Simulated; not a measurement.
# CuRh2S4 (Fd-3m): energies of magnetic orders

Which of a few magnetic orders of CuRh2S4 (Fd-3m) is lowest at one geometry?

The COD entry's cell or inner coordinates are ideal or old and differ from later refinements, so a difference from it is no clean test against experiment.

Computed with an electronic-structure code (DFT PBE, scalar-relativistic, plane waves, PAW, unless a step's input says otherwise).

## Step 1: The structure to begin with

The structure is cubic, space group Fd-3m (No. 227). Conventional cell: a = 9.863 Å, b = 9.863 Å, c = 9.863 Å, α = 90.00°, β = 90.00°, γ = 90.00°. Cu (site symmetry -43m) has 4 S at 2.30 Å as nearest neighbours. Rh (site symmetry -3m) is surrounded by 6 S at 2.38 Å. S (site symmetry 3m) is surrounded by 1 Cu at 2.30 Å and 3 Rh at 2.38 Å.

Coordinates:

```
Cu Rh S
1.0
     0.00000    4.93167    4.93167
     4.93167    0.00000    4.93167
     4.93167    4.93167    0.00000
Cu Rh S
2 4 8
Direct
  0.00000 0.00000 0.00000
  0.25000 0.25000 0.25000
  0.62500 0.62500 0.62500
  0.12500 0.62500 0.62500
  0.62500 0.62500 0.12500
  0.62500 0.12500 0.62500
  0.38443 0.38443 0.38443
  0.40330 0.86557 0.86557
  0.38443 0.38443 0.84670
  0.86557 0.40330 0.86557
  0.84670 0.38443 0.38443
  0.86557 0.86557 0.86557
  0.38443 0.84670 0.38443
  0.86557 0.86557 0.40330
```

An earlier run at PBE left this cell at 17.135 Å³/atom and 0.02 GPa (4×4×4 mesh).

## Step 2: Antiferromagnetic, in the cell as typed

The input, input.yaml:

```yaml
crystal:
  lattice:
    - [0.0, 4.9316727848, 4.9316727848]
    - [4.9316727848, 0.0, 4.9316727848]
    - [4.9316727848, 4.9316727848, 0.0]
  atoms:
    - { symbol: Cu, position: [0.0, 0.0, 0.0], spin: 1.0 }
    - { symbol: Cu, position: [0.25, 0.25, 0.25], spin: -1.0 }
    - { symbol: Rh, position: [0.625, 0.625, 0.625] }
    - { symbol: Rh, position: [0.125, 0.625, 0.625] }
    - { symbol: Rh, position: [0.625, 0.625, 0.125] }
    - { symbol: Rh, position: [0.625, 0.125, 0.625] }
    - { symbol: S, position: [0.3844327503, 0.3844327503, 0.3844327503] }
    - { symbol: S, position: [0.4032982508, 0.8655672497, 0.8655672497] }
    - { symbol: S, position: [0.3844327503, 0.3844327503, 0.8467017492] }
    - { symbol: S, position: [0.8655672497, 0.4032982508, 0.8655672497] }
    - { symbol: S, position: [0.8467017492, 0.3844327503, 0.3844327503] }
    - { symbol: S, position: [0.8655672497, 0.8655672497, 0.8655672497] }
    - { symbol: S, position: [0.3844327503, 0.8467017492, 0.3844327503] }
    - { symbol: S, position: [0.8655672497, 0.8655672497, 0.4032982508] }
basis:
  ecutwfc: 420
  ecutrho_ratio: 4
kpoints:
  mp_grid: { grid: [4, 4, 4] }
hamiltonian:
  xc: pbe
scf:
  occupations: { method: gaussian, width: 0.05 }
  lower_state_search: "off"
output:
  forces: true
  stress: true
  eigenvalues: true
  populations: true
magnetization:
  spin_polarized: true
```

Command:

```console
dft run input.yaml --threads 4 --pin off --max-ram 10240MiB --backend cpu --events-out ev --progress --plain --runs-dir out
```

Log, cut to the lines that bear on the results:

```text
Warning: RAYON_NUM_THREADS=4 ignored (pool sized by the plan → 4); use --threads N
[...]
Pseudopotentials: kind: paw
Pseudopotential: Cu, paw, valence charge 19, recommended cutoff 420 eV (normal), Cu.paw
Pseudopotential: Rh, paw, valence charge 17, recommended cutoff 420 eV (normal), Rh.paw
Pseudopotential: S, paw, valence charge 6, recommended cutoff 420 eV (normal), S.paw
Functional definition: PBE
[...]
Crystal: 14 atoms, lattice volume = 239.890 Å³
Basis set: ecut = 420 eV, 4645 PW (Γ), exchange–correlation on 96×96×96 points (8 copies of the dense FFT grid, shifted against one another)
Bands: 94, of which v1, the nominal top of the filled ones, is band 77 counted from 1 (76 counted from 0)
Symmetry: 24 space group operations
Space group: F-43m (ITA 216), of the structure as read, at distance tolerance 6.2e-5 Å
Magnetic group: BNS 227.130 (UNI 1632), of the structure as read, at distance tolerance 6.2e-5 Å
k-points: 8 of 64 (time reversal used)
[...]
Starting moments: Σ|m| = 2 μB on 2 of 14 sites
Starting magnetic order: antiferromagnet; an inversion exchanges its spin sublattices: spin-degenerate at every k-point
[...]
SCF iter   1: F=—  HF=-46092.393691 eV  |F-HF|=—  |Δ(HF+E_count)|=         —  Δρ=7.90e-2 (↑7.90e-2 ↓7.90e-2)  dr2=5.79e1  dr2_m=3.67e0  M=-0.000 μB ∫|m|=0.243 μB  β_m=0.30  ethr=3.10e-3  ⟨swp⟩=5.5  Hψ=5236  notcnv=0  defer=16
[...]
spin=Collinear: Kerker preconditioning applied to the charge; magnetization (m = ρ↑ − ρ↓) channel mixes plain (no charge-response kernel on spin).
[...]
WARN: the starting moments were not kept: the SCF closed with an absolute magnetisation of 8.9e-6 μB, where they sum to 2 μB in size (2 sites). That is at most 0.1 of that sum. Measured as dr2_m measures the in/out step, that magnetisation stands 5.7e-12 eV from none, at or under the [...]
SCF converged after 17 iterations
Magnetization: -0.0000 μB (77.0000 up, 77.0000 down)
Absolute magnetization: 0.0000 μB (∫|ρ↑−ρ↓|, with the PAW one-centre terms)
Spin contamination: 0.0000 ħ² per cell (⟨S²⟩ above its minimum at these occupations)
[...]
Free energy (F): -46084.751571 eV
[...]
E sigma→0 (E₀):  -46084.742047 eV
Entropy (-TS):   -0.019047 eV (-1.360 meV/atom)
Fermi energy:    10.624559 eV
[...]
--- Forces (eV/Å), atoms counted from 1 ---
  atom   1  Cu    -0.00000000     0.00000000     0.00000000
  atom   2  Cu     0.00000000    -0.00000000    -0.00000000
  atom   3  Rh    -0.00000242    -0.00000242    -0.00000242
  atom   4  Rh    -0.00000242     0.00000242     0.00000242
  atom   5  Rh     0.00000242     0.00000242    -0.00000242
  atom   6  Rh     0.00000242    -0.00000242     0.00000242
  atom   7  S      0.00799476     0.00799476     0.00799476
  atom   8  S     -0.00799787     0.00799787     0.00799787
[...]
--- Stress (GPa, compression-positive) ---
        0.021407      -0.000000      -0.000000
        0.000000       0.021407       0.000000
       -0.000000       0.000000       0.021407
  P = ⅓ Tr σ = 0.0214 GPa (0.214 kbar)
--- Band table (eV; the first three rows and the last of 16) ---
[...]
--- Löwdin populations: 14 sites ---
  site symbol       q [e]    m [muB]
     0     Cu     18.3120    -0.0000
     1     Cu     18.3120    -0.0000
     2     Rh     16.5943    -0.0000
     3     Rh     16.5943    -0.0000
     4     Rh     16.5943    -0.0000
     5     Rh     16.5943    -0.0000
     6      S      6.2462     0.0000
     7      S      6.2462    -0.0000
     8      S      6.2462     0.0000
     9      S      6.2462    -0.0000
    10      S      6.2462     0.0000
    11      S      6.2462    -0.0000
    12      S      6.2462     0.0000
    13      S      6.2462    -0.0000
  spilling = 0.006686 (of n_electrons = 154.000000)
```

Run time: 17 s. Hardware: 4 threads of Arm Neoverse V1, shared host; peak memory 0.92 GiB.

Read off: volume 17.135 Å³/atom, pressure 0.02 GPa, no gap, no moment left.

In this order, neighbours among magnetic atoms: 0 of 4 parallel, 12 of 12 parallel (shell by shell, nearest first).

## Step 3: No spin polarisation

Changes to input.yaml since step 2:

```diff
@@ -6,4 +6,4 @@
   atoms:
-    - { symbol: Cu, position: [0.0, 0.0, 0.0], spin: 1.0 }
-    - { symbol: Cu, position: [0.25, 0.25, 0.25], spin: -1.0 }
+    - { symbol: Cu, position: [0.0, 0.0, 0.0] }
+    - { symbol: Cu, position: [0.25, 0.25, 0.25] }
     - { symbol: Rh, position: [0.625, 0.625, 0.625] }
@@ -29,3 +29,2 @@
   occupations: { method: gaussian, width: 0.05 }
-  lower_state_search: "off"
 output:
@@ -34,4 +33 @@
   eigenvalues: true
-  populations: true
-magnetization:
-  spin_polarized: true
```

Command:

```console
dft run input.yaml --threads 4 --pin off --max-ram 10240MiB --backend cpu --events-out ev --progress --plain --runs-dir out
```

Log, cut to the lines that bear on the results:

```text
Warning: RAYON_NUM_THREADS=4 ignored (pool sized by the plan → 4); use --threads N
[...]
[... 5 set-up lines as earlier in the session ...]
[...]
Crystal: 14 atoms, lattice volume = 239.890 Å³
Basis set: ecut = 420 eV, 4645 PW (Γ), exchange–correlation on 96×96×96 points (8 copies of the dense FFT grid, shifted against one another)
Bands: 93, of which v1, the nominal top of the filled ones, is band 77 counted from 1 (76 counted from 0)
Symmetry: 48 space group operations
Space group: Fd-3m (ITA 227), of the structure as read, at distance tolerance 6.2e-5 Å
k-points: 8 of 64
[...]
SCF converged after 9 iterations
Free energy (F): -46084.751570 eV
[...]
E sigma→0 (E₀):  -46084.742048 eV
Entropy (-TS):   -0.019044 eV (-1.360 meV/atom)
Fermi energy:    10.624590 eV
[...]
--- Forces (eV/Å), atoms counted from 1 ---
  atom   1  Cu     0.00000000    -0.00000000     0.00000000
  atom   2  Cu     0.00000000     0.00000000    -0.00000000
  atom   3  Rh     0.00000000    -0.00000000     0.00000000
  atom   4  Rh     0.00000000    -0.00000000     0.00000000
  atom   5  Rh     0.00000000    -0.00000000    -0.00000000
  atom   6  Rh     0.00000000    -0.00000000    -0.00000000
  atom   7  S      0.00800719     0.00800719     0.00800719
  atom   8  S     -0.00800719     0.00800719     0.00800719
[...]
--- Stress (GPa, compression-positive) ---
        0.021562       0.000000       0.000000
        0.000000       0.021562       0.000000
        0.000000       0.000000       0.021562
  P = ⅓ Tr σ = 0.0216 GPa (0.216 kbar)
--- Band table (eV; the first three rows and the last of 8) ---
[...]
```

It took 3.9 s on 4 threads of Arm Neoverse V1, shared host; peak memory 0.86 GiB.

This gives: volume 17.135 Å³/atom, pressure 0.02 GPa, metallic.

## Step 4: The orders side by side

| order | above the lowest (meV/atom) | largest moment (μB) | pressure (GPa) | gap on the mesh (eV) | order kept |
| --- | --- | --- | --- | --- | --- |
| ferromagnetic | 0.0 | 0.00 | 0.0 | 0.00 | no |
| antiferromagnetic, in the cell as typed | 0.0 | 0.00 | 0.0 | 0.00 | no |
| no spin polarisation | 0.0 | 0.00 | 0.0 | 0.00 | yes |

The first row is the run of the earlier session that started with parallel moments (-3291.7673 eV/atom).

The work goes on in this order: no spin polarisation, the lowest.

## Step 5: Relaxing the chosen order

Changes to input.yaml since step 3:

```diff
@@ -33 +33,5 @@
   eigenvalues: true
+relax:
+  f_tol: 0.01
+  max_steps: 30
+  cell: { stress_tol: 0.05 }
```

Command:

```console
dft run input.yaml --threads 4 --pin off --max-ram 10240MiB --backend cpu --events-out ev --progress --plain --runs-dir out
```

Log, cut to the lines that bear on the results:

```text
Warning: RAYON_NUM_THREADS=4 ignored (pool sized by the plan → 4); use --threads N
[...]
[... 5 set-up lines as earlier in the session ...]
[...]
Crystal: 14 atoms, lattice volume = 239.890 Å³
Basis set: ecut = 420 eV, 4645 PW (Γ), exchange–correlation on 96×96×96 points (8 copies of the dense FFT grid, shifted against one another)
Bands: 93, of which v1, the nominal top of the filled ones, is band 77 counted from 1 (76 counted from 0)
[... 2 set-up lines as earlier in the session ...]
k-points: 8 of 64
[...]
    - [0.0, 4.9316727848, 4.9316727848]
    - [4.9316727848, 0.0, 4.9316727848]
    - [4.9316727848, 4.9316727848, 0.0]
  atoms:
    - { symbol: Cu, position: [0.0, 0.0, 0.0] }
    - { symbol: Cu, position: [0.25, 0.25, 0.25] }
    - { symbol: Rh, position: [0.625, 0.625, 0.625] }
    - { symbol: Rh, position: [0.125, 0.625, 0.625] }
    - { symbol: Rh, position: [0.625, 0.625, 0.125] }
    - { symbol: Rh, position: [0.625, 0.125, 0.625] }
    - { symbol: S, position: [0.384432750275, 0.384432750275, 0.384432750275] }
    - { symbol: S, position: [0.4032982508249999, 0.8655672497249999, 0.8655672497249999] }
    - { symbol: S, position: [0.384432750275, 0.384432750275, 0.8467017491749997] }
    - { symbol: S, position: [0.8655672497249999, 0.4032982508249999, 0.8655672497249999] }
    - { symbol: S, position: [0.8467017491749997, 0.384432750275, 0.384432750275] }
    - { symbol: S, position: [0.8655672497249999, 0.8655672497249999, 0.8655672497249999] }
    - { symbol: S, position: [0.384432750275, 0.8467017491749997, 0.384432750275] }
    - { symbol: S, position: [0.8655672497249999, 0.8655672497249999, 0.4032982508249999] }
```

Wall time 9.1 s (4 threads of Arm Neoverse V1, shared host); peak memory 0.88 GiB.

The steps of the relaxation:

| step | energy from step 1 (meV/atom) | largest force component (eV/Å) | pressure (GPa) | volume (Å³/atom) |
| --- | --- | --- | --- | --- |
| 1 | 0.0 | 0.008 | 0.02 | 17.135 |
| 2 | 0.0 | 0.008 | 0.02 | 17.135 |

Step 1 is the start. Step 2 repeats the geometry before it on a plane-wave basis chosen anew for the final cell, which leaves the energy as it was.

Result: volume 17.135 Å³/atom, pressure 0.02 GPa, no gap.

## Step 6: Results

| quantity | value |
| --- | --- |
| orders tried | 3 |
| lowest | no spin polarisation |
| largest moment there | 0.00 μB |
| volume in the chosen order | 17.14 Å³/atom at 0.02 GPa |

Of the orders that kept their pattern, the lowest is: no spin polarisation. Where the order wasn't kept, moments died or turned during the run, so that row belongs to another state than the one started. Only these orders were tried, at zero temperature; the one found in experiment may not be among them. A run loses the moments it was seeded with; other starts can end magnetic.
